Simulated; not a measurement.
**W2Cl: a trial structure relaxed**

The task: take a trial cell of W2Cl to zero force and stress.

Method: DFT PBE, scalar-relativistic, plane waves, PAW.

1 further run of the same task is left out (set aside as unsound or not needed).

### Step 1. The structure to begin with

Symmetry: Fm-3m, No. 225, cubic system. Conventional cell: a = 5.899 Å, b = 5.899 Å, c = 5.899 Å, α = 90.00°, β = 90.00°, γ = 90.00°. W (site symmetry -43m) has 4 Cl at 2.55 Å as nearest neighbours. Cl (site symmetry m-3m) has 8 W at 2.55 Å as nearest neighbours.

As a file:

```cif
data_structure
_symmetry_space_group_name_H-M 'P 1'
_symmetry_Int_Tables_number 1
_cell_length_a 4.1711
_cell_length_b 4.1711
_cell_length_c 4.1711
_cell_angle_alpha 60.000
_cell_angle_beta 60.000
_cell_angle_gamma 60.000
_cell_volume 51.31
loop_
_atom_site_label
_atom_site_type_symbol
_atom_site_fract_x
_atom_site_fract_y
_atom_site_fract_z
_atom_site_occupancy
W1 W 0.25000 0.25000 0.25000 1
W2 W 0.75000 0.75000 0.75000 1
Cl1 Cl 0.00000 0.00000 0.00000 1
```

The cell is invented: species swapped into a database cell of NbH2 (Fm-3m, No. 225), with Cl on the Nb sites and W on the H sites. The dimensions are guesses.

### Step 2. The guess as it stands, on a coarse mesh

input.yaml reads:

```yaml
crystal:
  lattice:
    - [0.0, 2.94937892, 2.94937892]
    - [2.94937892, 0.0, 2.94937892]
    - [2.94937892, 2.94937892, 0.0]
  atoms:
    - { symbol: W, position: [0.25, 0.25, 0.25] }
    - { symbol: W, position: [0.75, 0.75, 0.75] }
    - { symbol: Cl, position: [0.0, 0.0, 0.0] }
basis:
  ecutwfc: 420
kpoints:
  mp_grid: { grid: [6, 6, 6] }
hamiltonian:
  xc: pbe
scf:
  occupations: { method: gaussian, width: 0.1 }
  lower_state_search: "off"
output:
  forces: true
  stress: true
  eigenvalues: true
```

Command:

```sh
$ dft run input.yaml --threads 1 --pin off --max-ram 2560MiB --backend cpu --events-out ev --progress --plain --runs-dir out
```

The log of the run (excerpt; [...] marks lines left out):

```text
[...]
SCF converged after 6 iterations
Free energy (F): -21843.298360 eV
[...]
E sigma→0 (E₀):  -21843.291390 eV
Entropy (-TS):   -0.013939 eV (-4.646 meV/atom)
Fermi energy:    17.403546 eV
[...]
--- Forces (eV/Å), atoms counted from 1 ---
  atom   1  W     -0.00000000     0.00000000     0.00000000
  atom   2  W      0.00000000    -0.00000000     0.00000000
  atom   3  Cl    -0.00000000     0.00000000     0.00000000
[...]
--- Stress (GPa, compression-positive) ---
       -7.684219      -0.000000      -0.000000
        0.000000      -7.684219       0.000000
       -0.000000       0.000000      -7.684219
  P = ⅓ Tr σ = -7.6842 GPa (-76.842 kbar)
--- Band table (eV; the first three rows and the last of 16) ---
  k-point 0: bands = ["-56.9327", "-56.8632", "-21.3427", "-21.3427", "-21.3427", "-20.9944", "-20.9944", "-20.9944", "-2.4464", "8.4354", "8.4354", "8.4354", "13.2138", "13.3507", "13.3507", "18.6403", "18.6403", "18.6403", "19.0562", "19.0562", "19.0562", "21.6967"]
[...]
```

Wall time 0.87 s (1 thread of Intel Xeon Platinum 8375C at 2.90GHz (Ice Lake), shared host); peak memory 0.36 GiB.

The probe gives pressure -7.7 GPa, largest force 0.00 eV/Å, gap on this mesh none (metal). A cheap, loose relaxation comes first.

### Step 3. A loose first relaxation

Edit input.yaml of step 2 so:

```diff
@@ -22 +22,6 @@
   eigenvalues: true
+relax:
+  adjacent_minimum: "off"
+  f_tol: 0.04
+  max_steps: 70
+  cell: { stress_tol: 0.4 }
```

Command:

```sh
$ dft run input.yaml --threads 1 --pin off --max-ram 2560MiB --backend cpu --events-out ev --progress --plain --runs-dir out
```

The log of the run:

```text
Warning: RAYON_NUM_THREADS=1 ignored (pool sized by the plan → 1); use --threads N
Engine: dft, x86_64-unknown-linux-gnu
Pseudopotentials: kind: paw
Pseudopotential: W, paw, valence charge 14, recommended cutoff 420 eV (normal), W.paw
Pseudopotential: Cl, paw, valence charge 7, recommended cutoff 420 eV (normal), Cl.paw
Functional definition: PBE
  parameter kappa = 0.804
  parameter beta = 0.06672455060314922
  exchange = pbe_x(kappa = kappa, mu = beta*pi^2/3)
  correlation = pbe_c(beta = beta)
Crystal: 3 atoms, lattice volume = 51.312 Å³
Basis set: ecut = 420 eV, 965 PW (Γ), exchange–correlation on 60×60×60 points (8 copies of the dense FFT grid, shifted against one another)
Bands: 22, of which v1, the nominal top of the filled ones, is band 18 counted from 1 (17 counted from 0)
Symmetry: 48 space group operations
Space group: Fm-3m (ITA 225), of the structure as read, at distance tolerance 3.7e-5 Å
k-points: 16 of 216
Non-local potential: W, projectors of the file, l = 0: 3, l = 1: 2, l = 2: 2, l = 3: 1
Non-local potential: Cl, projectors of the file, l = 0: 2, l = 1: 2, l = 2: 2
PAW form: soft (Blöchl's): semilocal exchange-correlation on the pseudo side does not see the compensation charge
PAW one-centre angular grid: W, 590 points (default); XC on 64 Gauss nodes
PAW one-centre angular grid: Cl, 110 points (default); XC on 64 Gauss nodes
Initial density: superposition of atomic densities (neutral atoms: chi_scale 0, normalization atom), corrected by the library's trained network
Initial wavefunctions: pseudopotential atomic-orbital guess
Functional: x = pbe(κ = 0.804, μ = 0.2195149727645171), c = pbe(β = 0.06672455060314922)
SCF iter   1: F=—  HF=-21843.298129 eV  |F-HF|=—  |Δ(HF+E_count)|=         —  Δρ=6.98e-3  dr2=9.12e-3  ethr=1.77e-3  ⟨swp⟩=5.4  Hψ=1639  notcnv=0
preconditioner: auto → Kerker (q_TF=auto, 2.560 Å⁻¹)  [metal: Δε(μ)=0.091 eV  Ē_g=7.243 eV  σ=0.100 eV  W_gap=0.43  n_scr=14 (ndim 8)  ℏωp=22.6 eV  f_vac=0.000  D(μ)=2.75/eV (n_scr^D=26)]
SCF iter   2: F=—  HF=-21843.298233 eV  |F-HF|=—  |Δ(HF+E_count)|=   1.04e-4  Δρ=4.09e-3  dr2=3.42e-3  ethr=2.61e-5  ⟨swp⟩=1.0  Hψ=480  notcnv=0
SCF iter   3: F=—  HF=-21843.298362 eV  |F-HF|=—  |Δ(HF+E_count)|=   1.30e-4  Δρ=3.57e-4  dr2=7.59e-5  ethr=9.77e-6  ⟨swp⟩=2.2  Hψ=407  notcnv=0
SCF iter   4: F=—  HF=-21843.298361 eV  |F-HF|=—  |Δ(HF+E_count)|=   1.02e-6  Δρ=9.57e-5  dr2=7.19e-6  ethr=2.17e-7  ⟨swp⟩=2.2  Hψ=482  notcnv=0
SCF iter   5: F=—  HF=-21843.298360 eV  |F-HF|=—  |Δ(HF+E_count)|=   1.30e-6  Δρ=2.93e-5  dr2=6.21e-7  ethr=2.06e-8  ⟨swp⟩=2.2  Hψ=439  notcnv=0
SCF iter   6: F=-21843.298360 eV  HF=-21843.298360 eV  |F-HF|=1.83e-8  |Δ(HF+E_count)|=   3.45e-8  Δρ=8.01e-6  dr2=2.81e-8  ethr=2.86e-10  ⟨swp⟩=5.8  Hψ=1448  notcnv=0
SCF 1 converged in 6 iterations: F = -21843.298360 eV  dr2 = 2.81e-8
relax step   1: F+E_penalty+E_count = -21843.29835985 eV  Δ(F+E_penalty+E_count) = +0.000e0 eV  max|allowed force component| = 3.084e-17 eV/Å  Δτ_max = 0.0000 Å  P = -7.684 GPa  Ω = 51.312 Å³  (6 SCF iters, dr2 threshold 1.00e-7 eV, accepted)
Crystal: 3 atoms, lattice volume = 47.707 Å³
Basis set: ecut = 420 eV, 941 PW (Γ), exchange–correlation on 60×60×60 points (8 copies of the dense FFT grid, shifted against one another)
Initial density: handed on by an earlier stage of this run
Initial wavefunctions: those handed on with the density
iter 1 solved again at ethr=3.40e-5 eV; its pass at ethr=3.10e-3 eV (dr2=1.19e-2 eV) is discarded
SCF iter   1: F=—  HF=-21843.347407 eV  |F-HF|=—  |Δ(HF+E_count)|=         —  Δρ=4.16e-3  dr2=1.19e-2  ethr=3.40e-5  ⟨swp⟩=1.4  Hψ=2091  notcnv=0
preconditioner: auto → none  [insulator: Δε(μ)=0.104 eV  Ē_g=7.656 eV  σ=0.100 eV  W_gap=0.52  n_scr=14 (ndim 8)  ℏωp=23.4 eV  f_vac=0.000  D(μ)=2.56/eV (n_scr^D=26)  ε∞_Penn≈10.4]
SCF iter   2: F=—  HF=-21843.344460 eV  |F-HF|=—  |Δ(HF+E_count)|=   2.95e-3  Δρ=1.09e-3  dr2=3.58e-4  ethr=3.39e-5  ⟨swp⟩=2.0  Hψ=486  notcnv=0
SCF iter   3: F=—  HF=-21843.344497 eV  |F-HF|=—  |Δ(HF+E_count)|=   3.66e-5  Δρ=3.85e-4  dr2=3.32e-5  ethr=1.02e-6  ⟨swp⟩=2.3  Hψ=449  notcnv=0
SCF iter   4: F=—  HF=-21843.344507 eV  |F-HF|=—  |Δ(HF+E_count)|=   1.03e-5  Δρ=3.67e-5  dr2=2.40e-7  ethr=9.48e-8  ⟨swp⟩=2.9  Hψ=599  notcnv=0
iter 5 did not close the SCF: its close was put off for the readings that it lacked (scf_convergence_deferred on its scf_iter line)
SCF iter   5: F=-21843.344507 eV  HF=-21843.344507 eV  |F-HF|=1.57e-8  |Δ(HF+E_count)|=   1.44e-7  Δρ=6.04e-6  dr2=2.13e-8  ethr=6.87e-10  ⟨swp⟩=2.0  Hψ=632  notcnv=0
SCF iter   6: F=-21843.344507 eV  HF=-21843.344507 eV  |F-HF|=2.55e-11  |Δ(HF+E_count)|=   8.01e-9  Δρ=1.15e-6  dr2=3.11e-10  ethr=6.08e-11  ⟨swp⟩=1.9  Hψ=1079  notcnv=0
SCF 2 converged in 6 iterations: F = -21843.344507 eV  dr2 = 3.11e-10
relax step   2: F+E_penalty+E_count = -21843.34450737 eV  Δ(F+E_penalty+E_count) = -4.615e-2 eV  max|allowed force component| = 1.403e-16 eV/Å  Δτ_max = 0.0000 Å  P = +4.548 GPa  Ω = 47.707 Å³  energy of the carried Pulay correction = +8.053e-4 eV  (6 SCF iters, dr2 threshold 3.00e-7 eV, accepted)
Crystal: 3 atoms, lattice volume = 48.987 Å³
iter 1 solved again at ethr=4.49e-6 eV; its pass at ethr=3.10e-3 eV (dr2=1.57e-3 eV) is discarded
SCF iter   1: F=—  HF=-21843.360548 eV  |F-HF|=—  |Δ(HF+E_count)|=         —  Δρ=1.48e-3  dr2=1.53e-3  ethr=4.49e-6  ⟨swp⟩=2.2  Hψ=2050  notcnv=0
preconditioner: auto → Kerker (q_TF=auto, 2.580 Å⁻¹)  [metal: Δε(μ)=0.078 eV  Ē_g=7.528 eV  σ=0.100 eV  W_gap=0.40  n_scr=14 (ndim 8)  ℏωp=23.1 eV  f_vac=0.000  D(μ)=2.61/eV (n_scr^D=26)]
SCF iter   2: F=—  HF=-21843.360281 eV  |F-HF|=—  |Δ(HF+E_count)|=   2.67e-4  Δρ=7.73e-4  dr2=4.13e-4  ethr=4.36e-6  ⟨swp⟩=2.1  Hψ=417  notcnv=0
SCF iter   3: F=—  HF=-21843.360185 eV  |F-HF|=—  |Δ(HF+E_count)|=   9.65e-5  Δρ=1.50e-4  dr2=1.45e-5  ethr=1.18e-6  ⟨swp⟩=2.0  Hψ=474  notcnv=0
SCF iter   4: F=—  HF=-21843.360190 eV  |F-HF|=—  |Δ(HF+E_count)|=   5.03e-6  Δρ=2.82e-5  dr2=5.79e-7  ethr=4.13e-8  ⟨swp⟩=2.0  Hψ=453  notcnv=0
iter 5 did not close the SCF: its close was put off for the readings that it lacked (scf_convergence_deferred on its scf_iter line)
SCF iter   5: F=-21843.360190 eV  HF=-21843.360190 eV  |F-HF|=5.13e-9  |Δ(HF+E_count)|=   1.36e-8  Δρ=8.29e-6  dr2=5.08e-8  ethr=1.66e-9  ⟨swp⟩=2.0  Hψ=457  notcnv=0
SCF iter   6: F=-21843.360190 eV  HF=-21843.360190 eV  |F-HF|=5.31e-10  |Δ(HF+E_count)|=   1.19e-9  Δρ=1.93e-6  dr2=1.57e-9  ethr=1.45e-10  ⟨swp⟩=2.4  Hψ=1128  notcnv=0
SCF 3 converged in 6 iterations: F = -21843.360190 eV  dr2 = 1.57e-9
relax step   3: F+E_penalty+E_count = -21843.36018979 eV  Δ(F+E_penalty+E_count) = -1.568e-2 eV  max|allowed force component| = 1.172e-16 eV/Å  Δτ_max = 0.0000 Å  P = -0.419 GPa  Ω = 48.987 Å³  energy of the carried Pulay correction = +5.129e-4 eV  (6 SCF iters, dr2 threshold 3.00e-7 eV, accepted)
Crystal: 3 atoms, lattice volume = 48.872 Å³
iter 1 solved again at ethr=4.53e-8 eV; its pass at ethr=3.10e-3 eV (dr2=1.59e-5 eV) is discarded
SCF iter   1: F=—  HF=-21843.360372 eV  |F-HF|=—  |Δ(HF+E_count)|=         —  Δρ=1.33e-4  dr2=1.26e-5  ethr=4.53e-8  ⟨swp⟩=2.1  Hψ=1878  notcnv=0
preconditioner: auto → Kerker (q_TF=auto, 2.581 Å⁻¹)  [metal: Δε(μ)=0.081 eV  Ē_g=7.532 eV  σ=0.100 eV  W_gap=0.41  n_scr=14 (ndim 8)  ℏωp=23.2 eV  f_vac=0.000  D(μ)=2.61/eV (n_scr^D=26)]
SCF iter   2: F=—  HF=-21843.360368 eV  |F-HF|=—  |Δ(HF+E_count)|=   3.09e-6  Δρ=6.94e-5  dr2=3.35e-6  ethr=3.60e-8  ⟨swp⟩=2.1  Hψ=415  notcnv=0
iter 3 did not close the SCF: its close was put off for the readings that it lacked (scf_convergence_deferred on its scf_iter line)
SCF iter   3: F=-21843.360368 eV  HF=-21843.360368 eV  |F-HF|=3.52e-8  |Δ(HF+E_count)|=   7.47e-7  Δρ=1.32e-5  dr2=1.03e-7  ethr=9.57e-9  ⟨swp⟩=2.0  Hψ=477  notcnv=0
iter 4 did not close the SCF: its close was put off for the readings that it lacked (scf_convergence_deferred on its scf_iter line)
SCF iter   4: F=-21843.360368 eV  HF=-21843.360368 eV  |F-HF|=8.62e-10  |Δ(HF+E_count)|=   2.15e-8  Δρ=2.31e-6  dr2=4.15e-9  ethr=2.93e-10  ⟨swp⟩=2.0  Hψ=442  notcnv=0
iter 5 did not close the SCF: its close was put off for the readings that it lacked (scf_convergence_deferred on its scf_iter line)
SCF iter   5: F=-21843.360368 eV  HF=-21843.360368 eV  |F-HF|=2.18e-11  |Δ(HF+E_count)|=  2.36e-10  Δρ=6.90e-7  dr2=3.33e-10  ethr=1.18e-11  ⟨swp⟩=2.0  Hψ=469  notcnv=0
SCF iter   6: F=-21843.360368 eV  HF=-21843.360368 eV  |F-HF|=0.00e0  |Δ(HF+E_count)|=  2.91e-11  Δρ=1.48e-7  dr2=8.53e-12  ethr=1.00e-12  ⟨swp⟩=1.0  Hψ=858  notcnv=0
SCF 4 converged in 6 iterations: F = -21843.360368 eV  dr2 = 8.53e-12
relax step   4: F+E_penalty+E_count = -21843.36036773 eV  Δ(F+E_penalty+E_count) = -1.779e-4 eV  max|allowed force component| = 1.172e-16 eV/Å  Δτ_max = 0.0000 Å  P = -0.005 GPa  Ω = 48.872 Å³  energy of the carried Pulay correction = +5.387e-4 eV  (6 SCF iters, dr2 threshold 3.00e-7 eV, accepted)
Initial wavefunctions: pseudopotential atomic-orbital guess (no wavefunctions were taken with the density)
iter 1 solved again at ethr=1.65e-8 eV; its pass at ethr=3.10e-3 eV (dr2=5.77e-6 eV) is discarded
SCF iter   1: F=—  HF=-21843.359829 eV  |F-HF|=—  |Δ(HF+E_count)|=         —  Δρ=9.66e-5  dr2=6.32e-7  ethr=1.65e-8  ⟨swp⟩=3.9  Hψ=2871  notcnv=0
preconditioner: auto → Kerker (q_TF=auto, 2.581 Å⁻¹)  [metal: Δε(μ)=0.081 eV  Ē_g=7.533 eV  σ=0.100 eV  W_gap=0.41  n_scr=14 (ndim 8)  ℏωp=23.2 eV  f_vac=0.000  D(μ)=2.61/eV (n_scr^D=26)]
SCF iter   2: F=—  HF=-21843.359830 eV  |F-HF|=—  |Δ(HF+E_count)|=   1.02e-6  Δρ=5.15e-5  dr2=1.76e-7  ethr=1.81e-9  ⟨swp⟩=1.0  Hψ=352  notcnv=0
iter 3 did not close the SCF: its close was put off for the readings that it lacked (scf_convergence_deferred on its scf_iter line)
SCF iter   3: F=-21843.359830 eV  HF=-21843.359830 eV  |F-HF|=3.27e-11  |Δ(HF+E_count)|=   6.32e-8  Δρ=2.03e-6  dr2=7.02e-10  ethr=5.02e-10  ⟨swp⟩=2.2  Hψ=518  notcnv=0
iter 4 did not close the SCF: its close was put off for the readings that it lacked (scf_convergence_deferred on its scf_iter line)
SCF iter   4: F=-21843.359830 eV  HF=-21843.359830 eV  |F-HF|=2.18e-11  |Δ(HF+E_count)|=  2.91e-11  Δρ=3.15e-7  dr2=4.61e-11  ethr=2.01e-12  ⟨swp⟩=2.0  Hψ=479  notcnv=0
iter 5 did not close the SCF: its close was put off for the readings that it lacked (scf_convergence_deferred on its scf_iter line)
SCF iter   5: F=-21843.359830 eV  HF=-21843.359830 eV  |F-HF|=1.09e-11  |Δ(HF+E_count)|=  1.09e-11  Δρ=5.25e-8  dr2=1.82e-12  ethr=1.00e-12  ⟨swp⟩=1.0  Hψ=352  notcnv=0
iter 6 did not close the SCF: its close was put off for the readings that it lacked (scf_convergence_deferred on its scf_iter line)
SCF iter   6: F=-21843.359830 eV  HF=-21843.359830 eV  |F-HF|=3.64e-12  |Δ(HF+E_count)|=  3.64e-12  Δρ=2.22e-8  dr2=4.10e-13  ethr=1.00e-12  ⟨swp⟩=1.0  Hψ=352  notcnv=0
SCF iter   7: F=-21843.359830 eV  HF=-21843.359830 eV  |F-HF|=3.64e-12  |Δ(HF+E_count)|=  3.64e-12  Δρ=6.09e-9  dr2=1.53e-14  ethr=1.00e-12  ⟨swp⟩=1.2  Hψ=772  notcnv=0
SCF 5 converged in 7 iterations: F = -21843.359830 eV  dr2 = 1.53e-14
relax step   5: F+E_penalty+E_count = -21843.35982992 eV  Δ(F+E_penalty+E_count) = +5.378e-4 eV  max|allowed force component| = 1.388e-16 eV/Å  Δτ_max = 0.0000 Å  P = -0.006 GPa  Ω = 48.872 Å³  stress off target by 6.30e-3 GPa  SCF on the basis re-selected at this cell (its energy is not comparable with the rows above)  (7 SCF iters)
basis re-selected at this cell: Δ(F+E_penalty+E_count) = +5.378e-4 eV, ΔP = -0.001 GPa vs the last step (what re-selecting the basis moved, of the pressure what is left beyond the Pulay correction that the steps carried, after the strain that the cell walked since its last selection, with what the two solves' SCF thresholds leave and, on support functions, any second-order correction that the steps lacked; it is no measure of the basis error at this ecutwfc). This SCF's stress stands 6.30e-3 GPa from its target on what of the cell is left free (relax.cell.stress_tol is 4.00e-1 GPa) and its largest allowed force component is 1.39e-16 eV/Å (relax.f_tol is 4.00e-2 eV/Å): within both
SCF converged after 7 iterations
Free energy (F): -21843.359830 eV
Harris-Foulkes:  -21843.359830 eV  (|F-HF|=3.64e-12)
Internal energy: -21843.346764 eV  (E = F + TS)
E sigma→0 (E₀):  -21843.353297 eV
Entropy (-TS):   -0.013066 eV (-4.355 meV/atom)
Fermi energy:    18.421931 eV
--- Per-component energies (eV) ---
  E_band       = -230.741485
  E_kinetic    = 1066.630269
  E_local      = -1697.724116  (includes V_loc(G=0)·N_el)
  E_nonlocal   = 35.078628
  E_hartree    = 606.270422
  E_xc         = -639.777415
  E_vxc        = -598.587727  (∫ρ·V_xc dr)
  E_paw        = -17785.611974  (= ΣΔE_a)
  E_vpaw       = -248.679380  (= ΣTr[D̂ρ^β])
  E_aug_tail   = -0.000007  (compensation charges beyond the density's cutoff)
  E_ewald      = -3428.212570
  E_smearing   = -0.013066  (= −TS)
  E_closure    = -0.000000  (closes the sum)
  Σ components = -21843.359830   (vs F -21843.359830, Δ=0.00e0)
--- Forces (eV/Å), atoms counted from 1 ---
  atom   1  W      0.00000000    -0.00000000    -0.00000000
  atom   2  W     -0.00000000     0.00000000     0.00000000
  atom   3  Cl    -0.00000000     0.00000000     0.00000000
  max |Σ_I F_I| component: 2.78e-17 eV/Å
--- Stress (GPa, compression-positive) ---
       -0.006299       0.000000       0.000000
        0.000000      -0.006299       0.000000
        0.000000       0.000000      -0.006299
  P = ⅓ Tr σ = -0.0063 GPa (-0.063 kbar)
--- Band table (eV; the first three rows and the last of 16) ---
  k-point 0: bands = ["-55.8493", "-55.7621", "-20.3102", "-20.3102", "-20.3102", "-19.9004", "-19.9004", "-19.9004", "-1.7087", "9.1200", "9.1200", "9.1200", "14.1079", "14.1079", "14.2802", "19.8251", "19.8251", "19.8251", "20.1860", "20.1860", "20.1860", "23.0683"]
  k-point 1: bands = ["-55.8433", "-55.7678", "-20.2906", "-20.2850", "-20.2850", "-19.9386", "-19.9301", "-19.9301", "-1.5964", "8.9569", "9.2494", "9.2494", "14.4192", "14.4192", "15.2251", "18.1384", "18.9581", "18.9581", "20.7833", "20.7833", "21.1719", "21.1719"]
  k-point 2: bands = ["-55.8272", "-55.7836", "-20.2336", "-20.2146", "-20.2146", "-20.0326", "-20.0097", "-20.0097", "-1.3738", "8.8674", "9.5304", "9.5304", "15.3114", "15.3114", "16.2896", "17.8319", "17.9244", "17.9244", "18.8729", "19.0881", "19.0881", "21.4762"]
  k-point 15: bands = ["-55.8123", "-55.7978", "-20.4533", "-20.4029", "-20.2531", "-19.9857", "-19.8362", "-19.8117", "-1.1489", "8.6439", "9.6309", "10.1731", "14.5559", "14.9811", "15.4961", "17.3687", "18.0991", "18.2960", "18.4052", "20.2204", "20.2695", "21.6381"]
--- Relaxed structure (4 steps of the walk, 4 accepted, 1 SCFs on fresh bases) ---
  F+E_penalty+E_count = -21843.35982992 eV   max|allowed force component| = 1.388e-16 eV/Å   (the final SCF, on the basis selected at the relaxed cell)
  cell:  # Å, volume = 48.8721 Å³
    - [1.3566428044620276e-33, 2.901863576729139, 2.901863576729139]
    - [2.901863576729139, -2.611378173894755e-34, 2.901863576729139]
    - [2.901863576729139, 2.901863576729139, -7.483827673315396e-34]
  atoms:
    - { symbol: W, position: [0.25, 0.25, 0.25] }
    - { symbol: W, position: [0.75, 0.75, 0.75] }
    - { symbol: Cl, position: [1.1683623899935707e-33, -1.3130189405109193e-33, -6.400712258784883e-34] }
```

Wall time 5.1 s (1 thread of Intel Xeon Platinum 8375C at 2.90GHz (Ice Lake), shared host); peak memory 0.38 GiB.

The steps of the relaxation:

```
step  E - E(step 1) (eV/cell)  largest force component (eV/Å)  pressure (GPa)  volume (Å³)
   1                   0.0000                          0.0000           -7.68        51.31
   2                  -0.0461                          0.0000            4.55        47.71
   3                  -0.0618                          0.0000           -0.42        48.99
   4                  -0.0620                          0.0000           -0.01        48.87
   5                  -0.0615                          0.0000           -0.01        48.87
```

Step 1 is the start. Step 5 repeats the geometry before it on a plane-wave basis chosen anew for that cell, so its energy need not be comparable with the rows above.

Lengths and angles in the start's conventional setting:

|  | before | after | change |
| --- | --- | --- | --- |
| a (Å) | 5.899 | 5.804 | -1.6 % |
| b (Å) | 5.899 | 5.804 | -1.6 % |
| c (Å) | 5.899 | 5.804 | -1.6 % |
| volume (Å³/atom) | 17.10 | 16.29 | -4.8 % |
| shortest distance (Å) | 2.554 | 2.513 | -1.6 % |
| space group (0.01 Å) | Fm-3m | Fm-3m | same |

The run keeps the 48 symmetry operations of the start, so it could not have lowered the symmetry.

(Continued in part 2 of 2.)
